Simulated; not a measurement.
# InH₂− (singlet): RKS PBE0, RPA-PBE over a scan of the distance In1–H3, def2-SVPD

Aim: run InH₂− (singlet) with these functionals over a scan of the distance In1–H3, and hold them against the top wave-function level at the same points.

The runs use an electronic-structure code, Gaussian basis; def2-SVPD, all electrons in the functionals, frozen cores in the correlation of double hybrids and RPA.

The runs, in order: RKS PBE0, RPA-PBE, at 1.478 Å; 1.671 Å; 1.886 Å; 2.119 Å; 2.307 Å; 2.584 Å; 2.994 Å; 3.543 Å; 4.171 Å; 5.083 Å; 6.566 Å.

### 1 The system

The geometry derives from a PBE0/def2-TZVPD stationary point (not a proven minimum). One bond is set to the value named and the two fragments are kept rigid. No spin-orbit coupling is included. Elements past krypton take def2 core potentials.

3 atoms, charge -1, spin multiplicity 1.

Atoms are counted from 1 here; the program's logs count them from 0.

Bond lengths: In1–H2 1.886 Å, In1–H3 1.886 Å. Angles: H2–In1–H3 92.7°.

No dispersion term is added.

The geometry shown and the zero of energy belong to the point 1.886 Å. The yardstick, FCI, and other wave-function levels (R restricted, U unrestricted, valence and pair active spaces) come from earlier runs.

### 2 RKS PBE0, 1.478 Å

File in.yaml:

```yaml
crystal:
  periodic: [false, false, false]
  atoms:
    - {symbol: In, position_ang: [0.000000, -0.020033, 0.002548]}
    - {symbol: H, position_ang: [0.000000, 1.281887, -1.362248]}
    - {symbol: H, position_ang: [0.000000, 1.000143, 1.071998]}
basis:
  gaussian: {orbitals: def2-SVPD}
total_charge: -1
hamiltonian: {xc: {name: PBE0}}
```

The run is started by

```
> dft run in.yaml --threads 1 --pin off --events-out ev --progress --plain --max-ram 4096MiB --backend cpu
```

The log of the run:

```text
Functional definition: PBE0
  name "PBE0"
  cite "Adamo & Barone, J. Chem. Phys. 110, 6158 (1999) doi:10.1063/1.478522"
  cite "Perdew, Burke & Ernzerhof, Phys. Rev. Lett. 77, 3865 (1996) doi:10.1103/PhysRevLett.77.3865"
  parent pbe
  parameter a = 0.25
  parameter kappa = 0.804
  parameter beta = 0.06672455060314922
  exchange = (1 - a)*pbe_x(kappa = kappa, mu = beta*pi^2/3) + a*exact_x
  correlation = pbe_c(beta = beta)
543 factors; their error is unknown
mean field evaluation 1: about -5204.2374 eV, gradient 1.4e1 eV
mean field evaluation 2: about -5204.4392 eV, gradient 1.0e1 eV
mean field evaluation 4: about -5204.6800 eV, gradient 8.1e-2 eV
mean field evaluation 8: about -5204.7607 eV, gradient 1.4e-3 eV
mean field -5204.76068158 eV, -191.2714271345 hartree, gradient 8.0e-5 eV, S^2 0.000000; 0 other end points of the search recorded, 0 dependent functions left out
reference -5204.76071317 eV, -191.2714282955 hartree; 12, 12 occupied and 36, 36 virtual orbitals, 543 factors
Total energy: -5204.76071317 eV, -191.2714282955 hartree
```

Run time: 0.45 s. Hardware: 1 thread of AMD EPYC 7R13, shared host.

### 3 RKS PBE0, 1.671 Å

File in.yaml:

```yaml
crystal:
  periodic: [false, false, false]
  atoms:
    - {symbol: In, position_ang: [0.000000, -0.021182, 0.001343]}
    - {symbol: H, position_ang: [0.000000, 1.280738, -1.363453]}
    - {symbol: H, position_ang: [0.000000, 1.132211, 1.210444]}
basis:
  gaussian: {orbitals: def2-SVPD}
total_charge: -1
hamiltonian: {xc: {name: PBE0}}
```

The command is unchanged.

The log of the run:

```text
Functional definition: PBE0
  name "PBE0"
  cite "Adamo & Barone, J. Chem. Phys. 110, 6158 (1999) doi:10.1063/1.478522"
  cite "Perdew, Burke & Ernzerhof, Phys. Rev. Lett. 77, 3865 (1996) doi:10.1103/PhysRevLett.77.3865"
  parent pbe
  parameter a = 0.25
  parameter kappa = 0.804
  parameter beta = 0.06672455060314922
  exchange = (1 - a)*pbe_x(kappa = kappa, mu = beta*pi^2/3) + a*exact_x
  correlation = pbe_c(beta = beta)
543 factors; their error is unknown
mean field evaluation 1: about -5205.0281 eV, gradient 1.3e1 eV
mean field evaluation 2: about -5205.2286 eV, gradient 9.8e0 eV
mean field evaluation 4: about -5205.4469 eV, gradient 6.3e-2 eV
mean field evaluation 8: about -5205.5245 eV, gradient 1.5e-3 eV
mean field -5205.52446980 eV, -191.2994958339 hartree, gradient 7.6e-5 eV, S^2 0.000000; 0 other end points of the search recorded, 0 dependent functions left out
reference -5205.52449994 eV, -191.2994969417 hartree; 12, 12 occupied and 36, 36 virtual orbitals, 543 factors
Total energy: -5205.52449994 eV, -191.2994969417 hartree
```

It took 0.42 s on 1 thread of AMD EPYC 7R13, shared host.

### 4 RKS PBE0, 1.886 Å

File in.yaml:

```yaml
crystal:
  periodic: [false, false, false]
  atoms:
    - {symbol: In, position_ang: [0.000000, -0.022464, 0.000000]}
    - {symbol: H, position_ang: [0.000000, 1.279456, -1.364797]}
    - {symbol: H, position_ang: [0.000000, 1.279454, 1.364798]}
basis:
  gaussian: {orbitals: def2-SVPD}
total_charge: -1
hamiltonian: {xc: {name: PBE0}}
```

Launched as before.

The log of the run:

```text
Functional definition: PBE0
  name "PBE0"
  cite "Adamo & Barone, J. Chem. Phys. 110, 6158 (1999) doi:10.1063/1.478522"
  cite "Perdew, Burke & Ernzerhof, Phys. Rev. Lett. 77, 3865 (1996) doi:10.1103/PhysRevLett.77.3865"
  parent pbe
  parameter a = 0.25
  parameter kappa = 0.804
  parameter beta = 0.06672455060314922
  exchange = (1 - a)*pbe_x(kappa = kappa, mu = beta*pi^2/3) + a*exact_x
  correlation = pbe_c(beta = beta)
543 factors; their error is unknown
mean field evaluation 1: about -5205.2040 eV, gradient 1.3e1 eV
mean field evaluation 2: about -5205.4094 eV, gradient 9.8e0 eV
mean field evaluation 4: about -5205.6505 eV, gradient 3.0e-2 eV
mean field evaluation 8: about -5205.7275 eV, gradient 1.6e-3 eV
mean field -5205.72748032 eV, -191.3069563330 hartree, gradient 1.6e-5 eV, S^2 0.000000; 0 other end points of the search recorded, 0 dependent functions left out
reference -5205.72750899 eV, -191.3069573867 hartree; 12, 12 occupied and 36, 36 virtual orbitals, 543 factors
Total energy: -5205.72750899 eV, -191.3069573867 hartree
```

It took 0.42 s on 1 thread of AMD EPYC 7R13, shared host.

### 5 RKS PBE0, 2.119 Å

File in.yaml:

```yaml
crystal:
  periodic: [false, false, false]
  atoms:
    - {symbol: In, position_ang: [0.000000, -0.023850, -0.001453]}
    - {symbol: H, position_ang: [0.000000, 1.278070, -1.366249]}
    - {symbol: H, position_ang: [0.000000, 1.438771, 1.531811]}
basis:
  gaussian: {orbitals: def2-SVPD}
total_charge: -1
hamiltonian: {xc: {name: PBE0}}
```

The command is unchanged.

The log of the run:

```text
Functional definition: PBE0
  name "PBE0"
  cite "Adamo & Barone, J. Chem. Phys. 110, 6158 (1999) doi:10.1063/1.478522"
  cite "Perdew, Burke & Ernzerhof, Phys. Rev. Lett. 77, 3865 (1996) doi:10.1103/PhysRevLett.77.3865"
  parent pbe
  parameter a = 0.25
  parameter kappa = 0.804
  parameter beta = 0.06672455060314922
  exchange = (1 - a)*pbe_x(kappa = kappa, mu = beta*pi^2/3) + a*exact_x
  correlation = pbe_c(beta = beta)
543 factors; their error is unknown
mean field evaluation 1: about -5204.9929 eV, gradient 1.3e1 eV
mean field evaluation 2: about -5205.1838 eV, gradient 1.1e1 eV
mean field evaluation 4: about -5205.5399 eV, gradient 1.5e-1 eV
mean field evaluation 8: about -5205.6156 eV, gradient 3.4e-2 eV
mean field -5205.61563687 eV, -191.3028461619 hartree, gradient 1.4e-5 eV, S^2 0.000000; 0 other end points of the search recorded, 0 dependent functions left out
reference -5205.61566480 eV, -191.3028471885 hartree; 12, 12 occupied and 36, 36 virtual orbitals, 543 factors
Total energy: -5205.61566480 eV, -191.3028471885 hartree
```

Run time: 0.45 s. Hardware: 1 thread of AMD EPYC 7R13, shared host.

From 1.886 Å: +0.112 eV.

### 6 RKS PBE0, 2.307 Å

File in.yaml:

```yaml
crystal:
  periodic: [false, false, false]
  atoms:
    - {symbol: In, position_ang: [0.000000, -0.024970, -0.002627]}
    - {symbol: H, position_ang: [0.000000, 1.276950, -1.367423]}
    - {symbol: H, position_ang: [0.000000, 1.567417, 1.666671]}
basis:
  gaussian: {orbitals: def2-SVPD}
total_charge: -1
hamiltonian: {xc: {name: PBE0}}
```

The command is unchanged.

The log of the run:

```text
Functional definition: PBE0
  name "PBE0"
  cite "Adamo & Barone, J. Chem. Phys. 110, 6158 (1999) doi:10.1063/1.478522"
  cite "Perdew, Burke & Ernzerhof, Phys. Rev. Lett. 77, 3865 (1996) doi:10.1103/PhysRevLett.77.3865"
  parent pbe
  parameter a = 0.25
  parameter kappa = 0.804
  parameter beta = 0.06672455060314922
  exchange = (1 - a)*pbe_x(kappa = kappa, mu = beta*pi^2/3) + a*exact_x
  correlation = pbe_c(beta = beta)
543 factors; their error is unknown
mean field evaluation 1: about -5204.6689 eV, gradient 1.4e1 eV
mean field evaluation 2: about -5204.7773 eV, gradient 1.2e1 eV
mean field evaluation 4: about -5205.3513 eV, gradient 2.9e-1 eV
mean field evaluation 8: about -5205.4277 eV, gradient 3.5e-3 eV
mean field -5205.42765298 eV, -191.2959378816 hartree, gradient 2.0e-5 eV, S^2 0.000000; 0 other end points of the search recorded, 0 dependent functions left out
reference -5205.42768130 eV, -191.2959389221 hartree; 12, 12 occupied and 36, 36 virtual orbitals, 543 factors
Total energy: -5205.42768130 eV, -191.2959389221 hartree
```

Run time: 0.45 s. Hardware: 1 thread of AMD EPYC 7R13, shared host.

From 1.886 Å: +0.300 eV.

### 7 RKS PBE0, 2.584 Å

File in.yaml:

```yaml
crystal:
  periodic: [false, false, false]
  atoms:
    - {symbol: In, position_ang: [0.000000, -0.026619, -0.004356]}
    - {symbol: H, position_ang: [0.000000, 1.275301, -1.369152]}
    - {symbol: H, position_ang: [0.000000, 1.756964, 1.865373]}
basis:
  gaussian: {orbitals: def2-SVPD}
total_charge: -1
hamiltonian: {xc: {name: PBE0}}
```

The command is unchanged.

The log of the run:

```text
Functional definition: PBE0
  name "PBE0"
  cite "Adamo & Barone, J. Chem. Phys. 110, 6158 (1999) doi:10.1063/1.478522"
  cite "Perdew, Burke & Ernzerhof, Phys. Rev. Lett. 77, 3865 (1996) doi:10.1103/PhysRevLett.77.3865"
  parent pbe
  parameter a = 0.25
  parameter kappa = 0.804
  parameter beta = 0.06672455060314922
  exchange = (1 - a)*pbe_x(kappa = kappa, mu = beta*pi^2/3) + a*exact_x
  correlation = pbe_c(beta = beta)
543 factors; their error is unknown
mean field evaluation 1: about -5204.0850 eV, gradient 1.5e1 eV
mean field evaluation 2: about -5203.7306 eV, gradient 1.6e1 eV
mean field evaluation 4: about -5205.0326 eV, gradient 5.4e-1 eV
mean field evaluation 8: about -5205.1103 eV, gradient 6.0e-3 eV
mean field -5205.11026656 eV, -191.2842741456 hartree, gradient 3.4e-5 eV, S^2 0.000000; 0 other end points of the search recorded, 0 dependent functions left out
reference -5205.11029646 eV, -191.2842752445 hartree; 12, 12 occupied and 36, 36 virtual orbitals, 543 factors
Total energy: -5205.11029646 eV, -191.2842752445 hartree
```

Wall time 0.42 s (1 thread of AMD EPYC 7R13, shared host).

From 1.886 Å: +0.617 eV.

### 8 RKS PBE0, 2.994 Å

File in.yaml:

```yaml
crystal:
  periodic: [false, false, false]
  atoms:
    - {symbol: In, position_ang: [0.000000, -0.029060, -0.006916]}
    - {symbol: H, position_ang: [0.000000, 1.272860, -1.371712]}
    - {symbol: H, position_ang: [0.000000, 2.037521, 2.159481]}
basis:
  gaussian: {orbitals: def2-SVPD}
total_charge: -1
hamiltonian: {xc: {name: PBE0}}
```

Launched as before.

The log of the run:

```text
Functional definition: PBE0
  name "PBE0"
  cite "Adamo & Barone, J. Chem. Phys. 110, 6158 (1999) doi:10.1063/1.478522"
  cite "Perdew, Burke & Ernzerhof, Phys. Rev. Lett. 77, 3865 (1996) doi:10.1103/PhysRevLett.77.3865"
  parent pbe
  parameter a = 0.25
  parameter kappa = 0.804
  parameter beta = 0.06672455060314922
  exchange = (1 - a)*pbe_x(kappa = kappa, mu = beta*pi^2/3) + a*exact_x
  correlation = pbe_c(beta = beta)
543 factors; their error is unknown
mean field evaluation 1: about -5203.2204 eV, gradient 1.6e1 eV
mean field evaluation 2: about -5200.0119 eV, gradient 2.4e1 eV
mean field evaluation 4: about -5204.5842 eV, gradient 1.2e0 eV
mean field evaluation 8: about -5204.6689 eV, gradient 1.1e-1 eV
mean field evaluation 16: about -5204.6689 eV, gradient 1.7e-5 eV
mean field -5204.66893729 eV, -191.2680555942 hartree, gradient 1.7e-5 eV, S^2 0.000000; 0 other end points of the search recorded, 0 dependent functions left out
reference -5204.66897046 eV, -191.2680568132 hartree; 12, 12 occupied and 36, 36 virtual orbitals, 543 factors
Total energy: -5204.66897046 eV, -191.2680568132 hartree
```

It took 0.45 s on 1 thread of AMD EPYC 7R13, shared host.

From 1.886 Å: +1.059 eV.

### 9 RKS PBE0, 3.543 Å

File in.yaml:

```yaml
crystal:
  periodic: [false, false, false]
  atoms:
    - {symbol: In, position_ang: [0.000000, -0.032330, -0.010343]}
    - {symbol: H, position_ang: [0.000000, 1.269590, -1.375139]}
    - {symbol: H, position_ang: [0.000000, 2.413195, 2.553299]}
basis:
  gaussian: {orbitals: def2-SVPD}
total_charge: -1
hamiltonian: {xc: {name: PBE0}}
```

Launched as before.

The log of the run:

```text
Functional definition: PBE0
  name "PBE0"
  cite "Adamo & Barone, J. Chem. Phys. 110, 6158 (1999) doi:10.1063/1.478522"
  cite "Perdew, Burke & Ernzerhof, Phys. Rev. Lett. 77, 3865 (1996) doi:10.1103/PhysRevLett.77.3865"
  parent pbe
  parameter a = 0.25
  parameter kappa = 0.804
  parameter beta = 0.06672455060314922
  exchange = (1 - a)*pbe_x(kappa = kappa, mu = beta*pi^2/3) + a*exact_x
  correlation = pbe_c(beta = beta)
543 factors; their error is unknown
mean field evaluation 1: about -5202.3562 eV, gradient 1.7e1 eV
mean field evaluation 2: about -5187.0289 eV, gradient 2.6e1 eV
mean field evaluation 4: about -5203.9226 eV, gradient 4.4e0 eV
mean field evaluation 8: about -5204.1266 eV, gradient 2.9e-2 eV
mean field evaluation 16: about -5204.2032 eV, gradient 1.4e-5 eV
mean field -5204.20316602 eV, -191.2509388157 hartree, gradient 1.4e-5 eV, S^2 0.000000; 0 other end points of the search recorded, 0 dependent functions left out
reference -5204.20320347 eV, -191.2509401918 hartree; 12, 12 occupied and 36, 36 virtual orbitals, 543 factors
Total energy: -5204.20320347 eV, -191.2509401918 hartree
```

Wall time 0.42 s (1 thread of AMD EPYC 7R13, shared host).

From 1.886 Å: +1.524 eV.

### 10 RKS PBE0, 4.171 Å

File in.yaml:

```yaml
crystal:
  periodic: [false, false, false]
  atoms:
    - {symbol: In, position_ang: [0.000000, -0.036069, -0.014263]}
    - {symbol: H, position_ang: [0.000000, 1.265851, -1.379059]}
    - {symbol: H, position_ang: [0.000000, 2.842926, 3.003787]}
basis:
  gaussian: {orbitals: def2-SVPD}
total_charge: -1
hamiltonian: {xc: {name: PBE0}}
```

Launched as before.

The log of the run:

```text
Functional definition: PBE0
  name "PBE0"
  cite "Adamo & Barone, J. Chem. Phys. 110, 6158 (1999) doi:10.1063/1.478522"
  cite "Perdew, Burke & Ernzerhof, Phys. Rev. Lett. 77, 3865 (1996) doi:10.1103/PhysRevLett.77.3865"
  parent pbe
  parameter a = 0.25
  parameter kappa = 0.804
  parameter beta = 0.06672455060314922
  exchange = (1 - a)*pbe_x(kappa = kappa, mu = beta*pi^2/3) + a*exact_x
  correlation = pbe_c(beta = beta)
543 factors; their error is unknown
mean field evaluation 1: about -5201.7874 eV, gradient 1.7e1 eV
mean field evaluation 2: about -5186.1883 eV, gradient 2.6e1 eV
mean field evaluation 4: about -5203.5390 eV, gradient 4.0e0 eV
mean field evaluation 8: about -5203.7465 eV, gradient 1.1e-1 eV
mean field evaluation 16: about -5203.8233 eV, gradient 1.0e-4 eV
mean field -5203.82327126 eV, -191.2369779406 hartree, gradient 3.7e-6 eV, S^2 0.000000; 1 other end points of the search recorded, 0 dependent functions left out
reference -5203.82331071 eV, -191.2369793904 hartree; 12, 12 occupied and 36, 36 virtual orbitals, 543 factors
Total energy: -5203.82331071 eV, -191.2369793904 hartree
```

Run time: 0.48 s. Hardware: 1 thread of AMD EPYC 7R13, shared host.

From 1.886 Å: +1.904 eV.

### 11 RKS PBE0, 5.083 Å

File in.yaml:

```yaml
crystal:
  periodic: [false, false, false]
  atoms:
    - {symbol: In, position_ang: [0.000000, -0.041500, -0.019956]}
    - {symbol: H, position_ang: [0.000000, 1.260420, -1.384752]}
    - {symbol: H, position_ang: [0.000000, 3.466996, 3.657998]}
basis:
  gaussian: {orbitals: def2-SVPD}
total_charge: -1
hamiltonian: {xc: {name: PBE0}}
```

Launched as before.

The log of the run:

```text
Functional definition: PBE0
  name "PBE0"
  cite "Adamo & Barone, J. Chem. Phys. 110, 6158 (1999) doi:10.1063/1.478522"
  cite "Perdew, Burke & Ernzerhof, Phys. Rev. Lett. 77, 3865 (1996) doi:10.1103/PhysRevLett.77.3865"
  parent pbe
  parameter a = 0.25
  parameter kappa = 0.804
  parameter beta = 0.06672455060314922
  exchange = (1 - a)*pbe_x(kappa = kappa, mu = beta*pi^2/3) + a*exact_x
  correlation = pbe_c(beta = beta)
543 factors; their error is unknown
mean field evaluation 1: about -5201.3985 eV, gradient 1.7e1 eV
mean field evaluation 2: about -5185.2999 eV, gradient 2.6e1 eV
mean field evaluation 4: about -5203.2574 eV, gradient 3.1e0 eV
mean field evaluation 8: about -5203.3959 eV, gradient 3.5e-1 eV
mean field evaluation 16: about -5203.4741 eV, gradient 3.7e-5 eV
mean field -5203.47410357 eV, -191.2241462647 hartree, gradient 9.3e-6 eV, S^2 0.000000; 1 other end points of the search recorded, 0 dependent functions left out
reference -5203.47414277 eV, -191.2241477052 hartree; 12, 12 occupied and 36, 36 virtual orbitals, 543 factors
Total energy: -5203.47414277 eV, -191.2241477052 hartree
```

Run time: 0.57 s. Hardware: 1 thread of AMD EPYC 7R13, shared host.

From 1.886 Å: +2.253 eV.

### 12 RKS PBE0, 6.566 Å

File in.yaml:

```yaml
crystal:
  periodic: [false, false, false]
  atoms:
    - {symbol: In, position_ang: [0.000000, -0.050331, -0.029213]}
    - {symbol: H, position_ang: [0.000000, 1.251589, -1.394009]}
    - {symbol: H, position_ang: [0.000000, 4.481792, 4.721809]}
basis:
  gaussian: {orbitals: def2-SVPD}
total_charge: -1
hamiltonian: {xc: {name: PBE0}}
```

The command is unchanged.

The log of the run:

```text
Functional definition: PBE0
  name "PBE0"
  cite "Adamo & Barone, J. Chem. Phys. 110, 6158 (1999) doi:10.1063/1.478522"
  cite "Perdew, Burke & Ernzerhof, Phys. Rev. Lett. 77, 3865 (1996) doi:10.1103/PhysRevLett.77.3865"
  parent pbe
  parameter a = 0.25
  parameter kappa = 0.804
  parameter beta = 0.06672455060314922
  exchange = (1 - a)*pbe_x(kappa = kappa, mu = beta*pi^2/3) + a*exact_x
  correlation = pbe_c(beta = beta)
543 factors; their error is unknown
mean field evaluation 1: about -5201.1691 eV, gradient 1.7e1 eV
mean field evaluation 2: about -5184.2555 eV, gradient 2.6e1 eV
mean field evaluation 4: about -5186.5799 eV, gradient 1.4e1 eV
mean field evaluation 8: about -5202.0234 eV, gradient 8.6e0 eV
mean field evaluation 16: about -5203.2222 eV, gradient 1.8e-4 eV
mean field evaluation 32: about -5203.2202 eV, gradient 5.2e-2 eV
mean field -5203.22221206 eV, -191.2148894224 hartree, gradient 4.8e-6 eV, S^2 0.000000; 1 other end points of the search recorded, 0 dependent functions left out
reference -5203.22224583 eV, -191.2148906635 hartree; 12, 12 occupied and 36, 36 virtual orbitals, 543 factors
Total energy: -5203.22224583 eV, -191.2148906635 hartree
```

It took 0.96 s on 1 thread of AMD EPYC 7R13, shared host.

From 1.886 Å: +2.505 eV.

### 13 RPA-PBE, 1.478 Å

File in.yaml:

```yaml
crystal:
  periodic: [false, false, false]
  atoms:
    - {symbol: In, position_ang: [0.000000, -0.020033, 0.002548]}
    - {symbol: H, position_ang: [0.000000, 1.281887, -1.362248]}
    - {symbol: H, position_ang: [0.000000, 1.000143, 1.071998]}
basis:
  gaussian: {orbitals: def2-SVPD}
total_charge: -1
magnetization: {spin_polarized: true, initial_magnetization: 0}
hamiltonian: {xc: {name: PBE}}
correlation: {method: rpa, electrons: outside_noble_gas}
```

Same command.

The log of the run, shortened:

```text
Functional definition: PBE
  name "PBE"
  cite "Perdew, Burke & Ernzerhof, Phys. Rev. Lett. 77, 3865 (1996) doi:10.1103/PhysRevLett.77.3865"
  parent pbe
[...]
584 factors; integrals over basis functions are off by at most 2.6e-4 eV
[...]
mean field -5204.73339610 eV, -191.2704244116 hartree, gradient 1.9e-6 eV, S^2 0.000000; 3 other end points of the search recorded, 0 dependent functions left out
9 core orbitals not correlated: weight in the atoms' cores, before any rotation towards them, 0.979 or more for the frozen orbitals, at most 0.010 for the correlated occupied ones
reference -5177.62886126 eV, -190.2743511283 hartree; 3, 3 occupied and 36, 36 virtual orbitals, 584 factors
Total energy: -5182.35167135 eV, -190.4479111979 hartree
```

Wall time 1.6 s (1 thread of AMD EPYC 7R13, shared host).

From the report: ⟨S²⟩ of the determinant 0.000 (pure singlet: 0.00).

### 14 RPA-PBE, 1.671 Å

File in.yaml:

```yaml
crystal:
  periodic: [false, false, false]
  atoms:
    - {symbol: In, position_ang: [0.000000, -0.021182, 0.001343]}
    - {symbol: H, position_ang: [0.000000, 1.280738, -1.363453]}
    - {symbol: H, position_ang: [0.000000, 1.132211, 1.210444]}
basis:
  gaussian: {orbitals: def2-SVPD}
total_charge: -1
magnetization: {spin_polarized: true, initial_magnetization: 0}
hamiltonian: {xc: {name: PBE}}
correlation: {method: rpa, electrons: outside_noble_gas}
```

Launched as before.

The log of the run, shortened:

```text
Functional definition: PBE
  name "PBE"
  cite "Perdew, Burke & Ernzerhof, Phys. Rev. Lett. 77, 3865 (1996) doi:10.1103/PhysRevLett.77.3865"
  parent pbe
[...]
584 factors; integrals over basis functions are off by at most 2.7e-4 eV
[...]
mean field -5205.51094728 eV, -191.2989988905 hartree, gradient 2.4e-6 eV, S^2 0.000000; 3 other end points of the search recorded, 0 dependent functions left out
9 core orbitals not correlated: weight in the atoms' cores, before any rotation towards them, 0.992 or more for the frozen orbitals, at most 0.007 for the correlated occupied ones
reference -5178.43023233 eV, -190.3038009719 hartree; 3, 3 occupied and 36, 36 virtual orbitals, 584 factors
Total energy: -5183.20394601 eV, -190.4792317141 hartree
```

Wall time 1.6 s (1 thread of AMD EPYC 7R13, shared host).

From the report: ⟨S²⟩ of the determinant 0.000 (pure singlet: 0.00).

[end of part 1 of 2]
